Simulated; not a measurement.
# CaTlCl3: one candidate of a structure search, part 3 of 3

Aim: relax a trial structure of CaTlCl3 and see where it ends.

DFT PBE, scalar-relativistic, plane waves, PAW. The steps go on from the part before.

### Step 4. Full relaxation

The end of the coarse run is made exact in the group found at a tolerance of 0.06 Å and reduced to its primitive cell.

Contents of input.yaml:

```yaml
crystal:
  lattice:
    - [5.6385832613, 0.0, 0.0]
    - [0.0, 5.6385832613, 0.0]
    - [0.0, 0.0, 5.6385832613]
  atoms:
    - { symbol: Ca, position: [0.5, 0.5, 0.5] }
    - { symbol: Tl, position: [0.0, 0.0, 0.0] }
    - { symbol: Cl, position: [0.0, 0.5, 0.0] }
    - { symbol: Cl, position: [0.0, 0.0, 0.5] }
    - { symbol: Cl, position: [0.5, 0.0, 0.0] }
basis:
  ecutwfc: 420
kpoints:
  mp_grid: { grid: [8, 8, 8] }
hamiltonian:
  xc: pbe
scf:
  occupations: { method: gaussian, width: 0.1 }
output:
  forces: true
  stress: true
  eigenvalues: true
  write_density: true
  write_potential: true
  elf: true
  volumetric_format: npy
relax:
  adjacent_minimum: "off"
  f_tol: 0.01
  max_steps: 80
  cell: { stress_tol: 0.05 }
```

Run with:

```sh
$ dft run input.yaml --threads 1 --pin off --max-ram 2048MiB --backend cpu --events-out ev --progress --plain --runs-dir out
```

What it wrote:

```text
Warning: RAYON_NUM_THREADS=1 ignored (pool sized by the plan → 1); use --threads N
Engine: dft, aarch64-unknown-linux-gnu
Pseudopotentials: kind: paw
Pseudopotential: Ca, paw, valence charge 10, recommended cutoff 420 eV (normal), Ca.paw
Pseudopotential: Tl, paw, valence charge 13, recommended cutoff 420 eV (normal), Tl.paw
Pseudopotential: Cl, paw, valence charge 7, recommended cutoff 420 eV (normal), Cl.paw
Functional definition: PBE
  parameter kappa = 0.804
  parameter beta = 0.06672455060314922
  exchange = pbe_x(kappa = kappa, mu = beta*pi^2/3)
  correlation = pbe_c(beta = beta)
Crystal: 5 atoms, lattice volume = 179.271 Å³
Basis set: ecut = 420 eV, 3431 PW (Γ), exchange–correlation on 80×80×80 points (8 copies of the dense FFT grid, shifted against one another)
Bands: 27, of which v1, the nominal top of the filled ones, is band 22 counted from 1 (21 counted from 0)
Symmetry: 48 space group operations
Space group: Pm-3m (ITA 221), of the structure as read, at distance tolerance 5.6e-5 Å
k-points: 35 of 512
Non-local potential: Ca, projectors of the file, l = 0: 3, l = 1: 2, l = 2: 2
Non-local potential: Tl, projectors of the file, l = 0: 2, l = 1: 2, l = 2: 2, l = 3: 1
Non-local potential: Cl, projectors of the file, l = 0: 2, l = 1: 2, l = 2: 2
PAW form: soft (Blöchl's): semilocal exchange-correlation on the pseudo side does not see the compensation charge
PAW one-centre angular grid: Ca, 110 points (default); XC on 64 Gauss nodes
PAW one-centre angular grid: Tl, 590 points (default); XC on 64 Gauss nodes
PAW one-centre angular grid: Cl, 110 points (default); XC on 64 Gauss nodes
Initial density: superposition of atomic densities (neutral atoms: chi_scale 0, normalization atom), corrected by the library's trained network
Initial wavefunctions: pseudopotential atomic-orbital guess
Functional: x = pbe(κ = 0.804, μ = 0.2195149727645171), c = pbe(β = 0.06672455060314922)
SCF iter   1: F=—  HF=-16504.310353 eV  |F-HF|=—  |Δ(HF+E_count)|=         —  Δρ=5.70e-3  dr2=2.52e-1  ethr=1.77e-3  ⟨swp⟩=6.7  Hψ=4332  notcnv=0
preconditioner: auto → Kerker (q_TF=auto, 2.159 Å⁻¹)  [metal: Δε(μ)=0.007 eV  Ē_g=8.495 eV  σ=0.100 eV  W_gap=0.04  n_scr=26 (ndim 8)  ℏωp=16.6 eV  f_vac=0.046  D(μ)=0.85/eV (n_scr^D=0)]
SCF iter   2: F=—  HF=-16504.271594 eV  |F-HF|=—  |Δ(HF+E_count)|=   3.88e-2  Δρ=3.20e-3  dr2=1.03e-1  ethr=5.73e-4  ⟨swp⟩=2.0  Hψ=1391  notcnv=0  defer=2
preconditioner: auto → LDOS  [metal: Δε(μ)=0.059 eV  Ē_g=8.271 eV  σ=0.100 eV  W_gap=0.32  n_scr=26 (ndim 8)  ℏωp=16.6 eV  f_vac=0.045  D(μ)=1.54/eV (n_scr^D=6)  β→1.0]
SCF iter   3: F=—  HF=-16504.246700 eV  |F-HF|=—  |Δ(HF+E_count)|=   2.49e-2  Δρ=1.79e-3  dr2=7.52e-3  ethr=2.35e-4  ⟨swp⟩=2.9  Hψ=1634  notcnv=0  defer=2
SCF iter   4: F=—  HF=-16504.244334 eV  |F-HF|=—  |Δ(HF+E_count)|=   2.37e-3  Δρ=4.12e-4  dr2=3.71e-4  ethr=1.71e-5  ⟨swp⟩=2.0  Hψ=1469  notcnv=0  defer=2
SCF iter   5: F=—  HF=-16504.244236 eV  |F-HF|=—  |Δ(HF+E_count)|=   9.81e-5  Δρ=7.27e-5  dr2=1.48e-5  ethr=8.43e-7  ⟨swp⟩=2.0  Hψ=1518  notcnv=0  defer=2
SCF iter   6: F=—  HF=-16504.244198 eV  |F-HF|=—  |Δ(HF+E_count)|=   3.86e-5  Δρ=2.20e-5  dr2=1.23e-6  ethr=3.36e-8  ⟨swp⟩=2.0  Hψ=1490  notcnv=0  defer=2
SCF iter   7: F=—  HF=-16504.244198 eV  |F-HF|=—  |Δ(HF+E_count)|=   5.74e-7  Δρ=6.35e-6  dr2=1.05e-7  ethr=2.80e-9  ⟨swp⟩=2.7  Hψ=1728  notcnv=0
SCF iter   8: F=-16504.244198 eV  HF=-16504.244198 eV  |F-HF|=1.16e-10  |Δ(HF+E_count)|=   8.75e-8  Δρ=1.12e-6  dr2=2.77e-9  ethr=2.27e-10  ⟨swp⟩=9.6  Hψ=6382  notcnv=0
SCF 1 converged in 8 iterations: F = -16504.244198 eV  dr2 = 2.77e-9
relax step   1: F+E_penalty+E_count = -16504.24419828 eV  Δ(F+E_penalty+E_count) = +0.000e0 eV  max|allowed force component| = 1.699e-29 eV/Å  Δτ_max = 0.0000 Å  P = +0.164 GPa  Ω = 179.271 Å³  (8 SCF iters, dr2 threshold 1.00e-7 eV, accepted)
Crystal: 5 atoms, lattice volume = 180.025 Å³
Basis set: ecut = 420 eV, 3575 PW (Γ), exchange–correlation on 80×80×80 points (8 copies of the dense FFT grid, shifted against one another)
Initial density: handed on by an earlier stage of this run
Initial wavefunctions: those handed on with the density
iter 1 solved again at ethr=6.56e-7 eV; its pass at ethr=3.10e-3 eV (dr2=2.89e-4 eV) is discarded
SCF iter   1: F=—  HF=-16504.244828 eV  |F-HF|=—  |Δ(HF+E_count)|=         —  Δρ=2.04e-4  dr2=2.50e-4  ethr=6.56e-7  ⟨swp⟩=2.0  Hψ=4610  notcnv=0
preconditioner: auto → LDOS  [metal: Δε(μ)=0.057 eV  Ē_g=7.910 eV  σ=0.100 eV  W_gap=0.30  n_scr=26 (ndim 8)  ℏωp=16.6 eV  f_vac=0.056  D(μ)=1.66/eV (n_scr^D=6)  β→1.0]
SCF iter   2: F=—  HF=-16504.244760 eV  |F-HF|=—  |Δ(HF+E_count)|=   6.78e-5  Δρ=1.08e-4  dr2=2.47e-5  ethr=5.67e-7  ⟨swp⟩=2.1  Hψ=1395  notcnv=0
SCF iter   3: F=—  HF=-16504.244721 eV  |F-HF|=—  |Δ(HF+E_count)|=   3.95e-5  Δρ=3.60e-5  dr2=4.19e-6  ethr=5.62e-8  ⟨swp⟩=2.0  Hψ=1576  notcnv=0
SCF iter   4: F=—  HF=-16504.244721 eV  |F-HF|=—  |Δ(HF+E_count)|=   2.59e-7  Δρ=9.10e-6  dr2=3.95e-7  ethr=9.52e-9  ⟨swp⟩=2.3  Hψ=1424  notcnv=0
SCF iter   5: F=-16504.244721 eV  HF=-16504.244721 eV  |F-HF|=4.69e-10  |Δ(HF+E_count)|=   5.42e-8  Δρ=2.93e-6  dr2=1.93e-8  ethr=1.53e-10  ⟨swp⟩=9.0  Hψ=6540  notcnv=0
SCF 2 converged in 5 iterations: F = -16504.244721 eV  dr2 = 1.93e-8
relax step   2: F+E_penalty+E_count = -16504.24472070 eV  Δ(F+E_penalty+E_count) = -5.224e-4 eV  max|allowed force component| = 1.140e-29 eV/Å  Δτ_max = 0.0000 Å  P = +0.079 GPa  Ω = 180.025 Å³  energy of the carried Pulay correction = -4.836e-5 eV  (5 SCF iters, dr2 threshold 6.71e-8 eV, accepted)
Crystal: 5 atoms, lattice volume = 180.735 Å³
iter 1 solved again at ethr=5.90e-7 eV; its pass at ethr=3.10e-3 eV (dr2=2.60e-4 eV) is discarded
SCF iter   1: F=—  HF=-16504.244957 eV  |F-HF|=—  |Δ(HF+E_count)|=         —  Δρ=1.93e-4  dr2=2.25e-4  ethr=5.90e-7  ⟨swp⟩=2.0  Hψ=4610  notcnv=0
preconditioner: auto → LDOS  [metal: Δε(μ)=0.056 eV  Ē_g=7.889 eV  σ=0.100 eV  W_gap=0.30  n_scr=26 (ndim 8)  ℏωp=16.6 eV  f_vac=0.057  D(μ)=1.70/eV (n_scr^D=6)  β→1.0]
SCF iter   2: F=—  HF=-16504.244898 eV  |F-HF|=—  |Δ(HF+E_count)|=   5.92e-5  Δρ=1.00e-4  dr2=2.15e-5  ethr=5.12e-7  ⟨swp⟩=2.1  Hψ=1404  notcnv=0
SCF iter   3: F=—  HF=-16504.244855 eV  |F-HF|=—  |Δ(HF+E_count)|=   4.23e-5  Δρ=3.40e-5  dr2=3.71e-6  ethr=4.88e-8  ⟨swp⟩=2.0  Hψ=1576  notcnv=0
SCF iter   4: F=—  HF=-16504.244853 eV  |F-HF|=—  |Δ(HF+E_count)|=   2.36e-6  Δρ=8.74e-6  dr2=3.70e-7  ethr=8.44e-9  ⟨swp⟩=2.4  Hψ=1471  notcnv=0
SCF iter   5: F=—  HF=-16504.244853 eV  |F-HF|=—  |Δ(HF+E_count)|=   5.01e-8  Δρ=2.89e-6  dr2=1.99e-8  ethr=8.41e-10  ⟨swp⟩=2.1  Hψ=1669  notcnv=0
SCF iter   6: F=-16504.244853 eV  HF=-16504.244853 eV  |F-HF|=1.37e-9  |Δ(HF+E_count)|=   5.80e-9  Δρ=6.34e-7  dr2=9.41e-10  ethr=3.56e-11  ⟨swp⟩=7.1  Hψ=5269  notcnv=0
SCF 3 converged in 6 iterations: F = -16504.244853 eV  dr2 = 9.41e-10
relax step   3: F+E_penalty+E_count = -16504.24485301 eV  Δ(F+E_penalty+E_count) = -1.323e-4 eV  max|allowed force component| = 4.549e-30 eV/Å  Δτ_max = 0.0000 Å  P = +0.001 GPa  Ω = 180.735 Å³  energy of the carried Pulay correction = -9.369e-5 eV  (6 SCF iters, dr2 threshold 1.56e-8 eV, accepted)
Initial wavefunctions: pseudopotential atomic-orbital guess (no wavefunctions were taken with the density)
iter 1 solved again at ethr=4.14e-6 eV; its pass at ethr=3.10e-3 eV (dr2=1.82e-3 eV) is discarded
SCF iter   1: F=—  HF=-16504.244971 eV  |F-HF|=—  |Δ(HF+E_count)|=         —  Δρ=1.38e-5  dr2=3.09e-8  ethr=4.14e-6  ⟨swp⟩=2.9  Hψ=6671  notcnv=0
eigensolver tolerance schedule: the retry pair's looser diagonalisation over-reported the residual by 58840.48 of it (diagonalisation noise at an unbounded share of the residual, at the tolerance the schedule requests for it); recorded, not acted on — ethr = c·dr2/N_el stays at c = 1.0e-1
preconditioner: auto → LDOS  [metal: Δε(μ)=0.055 eV  Ē_g=7.875 eV  σ=0.100 eV  W_gap=0.30  n_scr=26 (ndim 8)  ℏωp=16.6 eV  f_vac=0.057  D(μ)=1.74/eV (n_scr^D=6)  β→1.0]
SCF iter   2: F=—  HF=-16504.244941 eV  |F-HF|=—  |Δ(HF+E_count)|=   3.05e-5  Δρ=4.71e-6  dr2=4.01e-8  ethr=7.03e-11  ⟨swp⟩=3.7  Hψ=2539  notcnv=0
SCF iter   3: F=—  HF=-16504.244941 eV  |F-HF|=—  |Δ(HF+E_count)|=   9.91e-9  Δρ=1.20e-6  dr2=1.29e-9  ethr=7.03e-11  ⟨swp⟩=2.0  Hψ=1561  notcnv=0
SCF iter   4: F=—  HF=-16504.244941 eV  |F-HF|=—  |Δ(HF+E_count)|=  2.04e-10  Δρ=2.28e-7  dr2=9.24e-11  ethr=2.94e-12  ⟨swp⟩=2.1  Hψ=1542  notcnv=0
SCF iter   5: F=-16504.244941 eV  HF=-16504.244941 eV  |F-HF|=3.64e-12  |Δ(HF+E_count)|=  1.46e-11  Δρ=4.17e-8  dr2=7.52e-12  ethr=1.00e-12  ⟨swp⟩=5.9  Hψ=4248  notcnv=0
SCF 4 converged in 5 iterations: F = -16504.244941 eV  dr2 = 7.52e-12
relax step   4: F+E_penalty+E_count = -16504.24494075 eV  Δ(F+E_penalty+E_count) = -8.774e-5 eV  max|allowed force component| = 3.563e-30 eV/Å  Δτ_max = 0.0000 Å  P = +0.001 GPa  Ω = 180.735 Å³  stress off target by 1.41e-3 GPa  SCF on the basis re-selected at this cell (its energy is not comparable with the rows above)  (5 SCF iters)
basis re-selected at this cell: Δ(F+E_penalty+E_count) = -8.774e-5 eV, ΔP = +0.000 GPa vs the last step (what re-selecting the basis moved, of the pressure what is left beyond the Pulay correction that the steps carried, after the strain that the cell walked since its last selection, with what the two solves' SCF thresholds leave and, on support functions, any second-order correction that the steps lacked; it is no measure of the basis error at this ecutwfc). This SCF's stress stands 1.41e-3 GPa from its target on what of the cell is left free (relax.cell.stress_tol is 5.00e-2 GPa) and its largest allowed force component is 3.56e-30 eV/Å (relax.f_tol is 1.00e-2 eV/Å): within both
SCF converged after 5 iterations
Free energy (F): -16504.244941 eV
Harris-Foulkes:  -16504.244941 eV  (|F-HF|=3.64e-12)
Internal energy: -16504.236230 eV  (E = F + TS)
E sigma→0 (E₀):  -16504.240585 eV
Entropy (-TS):   -0.008711 eV (-1.742 meV/atom)
Fermi energy:    4.224016 eV
--- Per-component energies (eV) ---
  E_band       = -334.129306
  E_kinetic    = 1087.493568
  E_local      = -3127.924014  (includes V_loc(G=0)·N_el)
  E_nonlocal   = 466.496915
  E_hartree    = 1121.023742
  E_xc         = -687.889946
  E_vxc        = -676.984564  (∫ρ·V_xc dr)
  E_paw        = -12998.530193  (= ΣΔE_a)
  E_vpaw       = -325.259131  (= ΣTr[D̂ρ^β])
  E_aug_tail   = 0.000299  (compensation charges beyond the density's cutoff)
  E_ewald      = -2364.906600
  E_smearing   = -0.008711  (= −TS)
  E_closure    = 0.000000  (closes the sum)
  Σ components = -16504.244941   (vs F -16504.244941, Δ=0.00e0)
--- Forces (eV/Å), atoms counted from 1 ---
  atom   1  Ca     0.00000000     0.00000000    -0.00000000
  atom   2  Tl    -0.00000000     0.00000000    -0.00000000
  atom   3  Cl    -0.00000000    -0.00000000     0.00000000
  atom   4  Cl    -0.00000000    -0.00000000     0.00000000
  atom   5  Cl    -0.00000000     0.00000000     0.00000000
  max |Σ_I F_I| component: 3.81e-30 eV/Å
--- Stress (GPa, compression-positive) ---
        0.001408       0.000000       0.000000
       -0.000000       0.001408       0.000000
        0.000000       0.000000       0.001408
  P = ⅓ Tr σ = 0.0014 GPa (0.014 kbar)
--- Band table (eV; the first three rows and the last of 35) ---
  k-point 0: bands = ["-41.2404", "-22.1205", "-22.1205", "-22.1205", "-11.4275", "-11.1216", "-11.1216", "-6.2385", "-6.2385", "-6.2385", "-6.0597", "-6.0597", "-0.5893", "-0.5893", "-0.5893", "0.1475", "0.8104", "0.8104", "0.8104", "0.9202", "0.9202", "0.9202", "3.5982", "4.3070", "4.3070", "4.5163", "4.5163"]
  k-point 1: bands = ["-41.2404", "-22.1205", "-22.1204", "-22.1204", "-11.4136", "-11.1225", "-11.1213", "-6.2401", "-6.2401", "-6.2384", "-6.1049", "-6.0596", "-0.8604", "-0.5667", "-0.5667", "0.2418", "0.7867", "0.7958", "0.7958", "0.9068", "0.9068", "1.2370", "3.7376", "4.3368", "4.3440", "4.5185", "4.5440"]
  k-point 2: bands = ["-41.2404", "-22.1207", "-22.1204", "-22.1204", "-11.3786", "-11.1253", "-11.1204", "-6.2440", "-6.2440", "-6.2383", "-6.2137", "-6.0596", "-1.2113", "-0.5089", "-0.5089", "0.2071", "0.7312", "0.7500", "0.7500", "0.8818", "0.8818", "2.0209", "4.0942", "4.4285", "4.4307", "4.5239", "4.6127"]
  k-point 34: bands = ["-41.2404", "-22.1208", "-22.1208", "-22.1208", "-11.1255", "-11.1255", "-11.1255", "-6.4634", "-6.4634", "-6.2614", "-6.2614", "-6.2614", "-3.2153", "0.0275", "0.0275", "0.0275", "1.2178", "1.2178", "1.2178", "1.4138", "1.4138", "4.4291", "4.4291", "4.4291", "4.4488", "4.6438", "4.6438"]
--- Relaxed structure (3 steps of the walk, 3 accepted, 1 SCFs on fresh bases) ---
  F+E_penalty+E_count = -16504.24494075 eV   max|allowed force component| = 3.563e-30 eV/Å   (the final SCF, on the basis selected at the relaxed cell)
  cell:  # Å, volume = 180.7350 Å³
    - [5.6538909901823144, -4.975319023000359e-34, -9.62964972193618e-35]
    - [-4.975319023000359e-34, 5.6538909901823144, 0.0]
    - [-3.2098832406453934e-35, 0.0, 5.6538909901823144]
  atoms:
    - { symbol: Ca, position: [0.5, 0.5, 0.5] }
    - { symbol: Tl, position: [3.2021506810179856e-37, -4.002688350626914e-38, -1.0229092452547186e-37] }
    - { symbol: Cl, position: [3.2021506809533013e-37, 0.5, -3.5579452007284034e-38] }
    - { symbol: Cl, position: [1.4231780803043086e-37, -4.0026883508857877e-38, 0.5] }
    - { symbol: Cl, position: [0.5, 2.490561640588206e-37, -1.0229092451770441e-37] }
```

It took 44 s on 1 thread of Arm Neoverse V1, shared host; peak memory 0.47 GiB.

The steps of the relaxation:

```csv
step,E - E(step 1) (eV/cell),largest force component (eV/Å),pressure (GPa),volume (Å³)
1,0.0000,0.0000,0.16,179.27
2,-0.0005,0.0000,0.08,180.03
3,-0.0007,0.0000,0.00,180.74
4,-0.0007,0.0000,0.00,180.74
```

Step 1 is the start. Step 4 repeats the geometry before it on a plane-wave basis chosen anew for that cell, so its energy need not be comparable with the rows above.

|  | before | after | change |
| --- | --- | --- | --- |
| a (Å) | 5.639 | 5.654 | +0.3 % |
| b (Å) | 5.639 | 5.654 | +0.3 % |
| c (Å) | 5.639 | 5.654 | +0.3 % |
| volume (Å³/atom) | 35.85 | 36.15 | +0.8 % |
| shortest distance (Å) | 2.819 | 2.827 | +0.3 % |
| space group (0.01 Å) | Pm-3m | Pm-3m | same |

The run keeps the 48 symmetry operations of the start, so it could not have lowered the symmetry.

Density in a lattice plane of the grid's cell (edges 5.65 and 5.65 Å, at 0.000 of the third edge), which holds Tl and Cl.

Ten even steps from '0' (-0.08 e/Å³) to '9' (9.09 e/Å³):
```
763200000111111100000236
332100000011111000000123
110000000000100000000001
000000000000000000000000
000000000000000000000000
000000000000000000000000
110000000000000000000001
111000000000000000000011
111100000000000000000111
001100000000000000000110
111100000000000000000111
111000000000000000000011
110000000000000000000001
000000000000000000000000
000000000000000000000000
000000000000000000000000
110000000000100000000001
332100000011111000000123
763200000111111100000236
984210000110001100001248
```
Columns run along the first of these edges and rows up along the second, over one cell in 24 and 20 even steps from the bottom left corner. Atoms in the plane (fractional): Tl at (0.00, 1.00), Cl at (0.00, 0.50), Cl at (0.50, 1.00).

ELF in the same plane.

Ten even steps from '0' (0.01) to '9' (0.87):
```
002442248997679984224420
224432147999999974123442
444431126899999862113444
332210013689998631001223
221100001356765310000112
665421000023332000012456
999864100000000000146899
999997410000000001479999
579998631000000013689997
258998741000000014789985
579998631000000013689997
999997410000000001479999
999864100000000000146899
665421000023332000012456
221100001356765310000112
332210013689998631001223
444431126899999862113444
224432147999999974123442
002442248997679984224420
101342259985258995224310
```
Columns run along the first of these edges and rows up along the second, over one cell in 24 and 20 even steps from the bottom left corner. Atoms in the plane (fractional): Tl at (0.00, 1.00), Cl at (0.00, 0.50), Cl at (0.50, 1.00).

Both are smooth fields of the valence electrons: close to the nuclei they are not physical.

Outside the cores ELF peaks at 0.88 in the shell around Cl, 0.8 Å from Cl.

### Step 5. Results

The summary covers parts 1 to 3. Changes of volume or cell count from the first structure of part 1.

| quantity | value |
| --- | --- |
| symmetry at the end (tolerance 0.05 Å) | space group Pm-3m (No. 221) |
| conventional cell | a = 5.654 Å, b = 5.654 Å, c = 5.654 Å, α = 90.00°, β = 90.00°, γ = 90.00° |
| volume | 36.15 Å³/atom |
| energy over the elements (uncorrected; H, N, O, F and Cl as molecules) | -0.98 eV/atom |
| gap on the mesh | none (metal) |

What this shows: The space group Pm-3m (No. 221) is kept, and the volume per atom grows by 41.2 % from the first guess. It lies below the elements, which doesn't yet make it stable: competing phases were not computed in this session. No finished test with a distortion of lower symmetry is shown, so the end may be a saddle point. Spin-orbit coupling is left out for Tl.
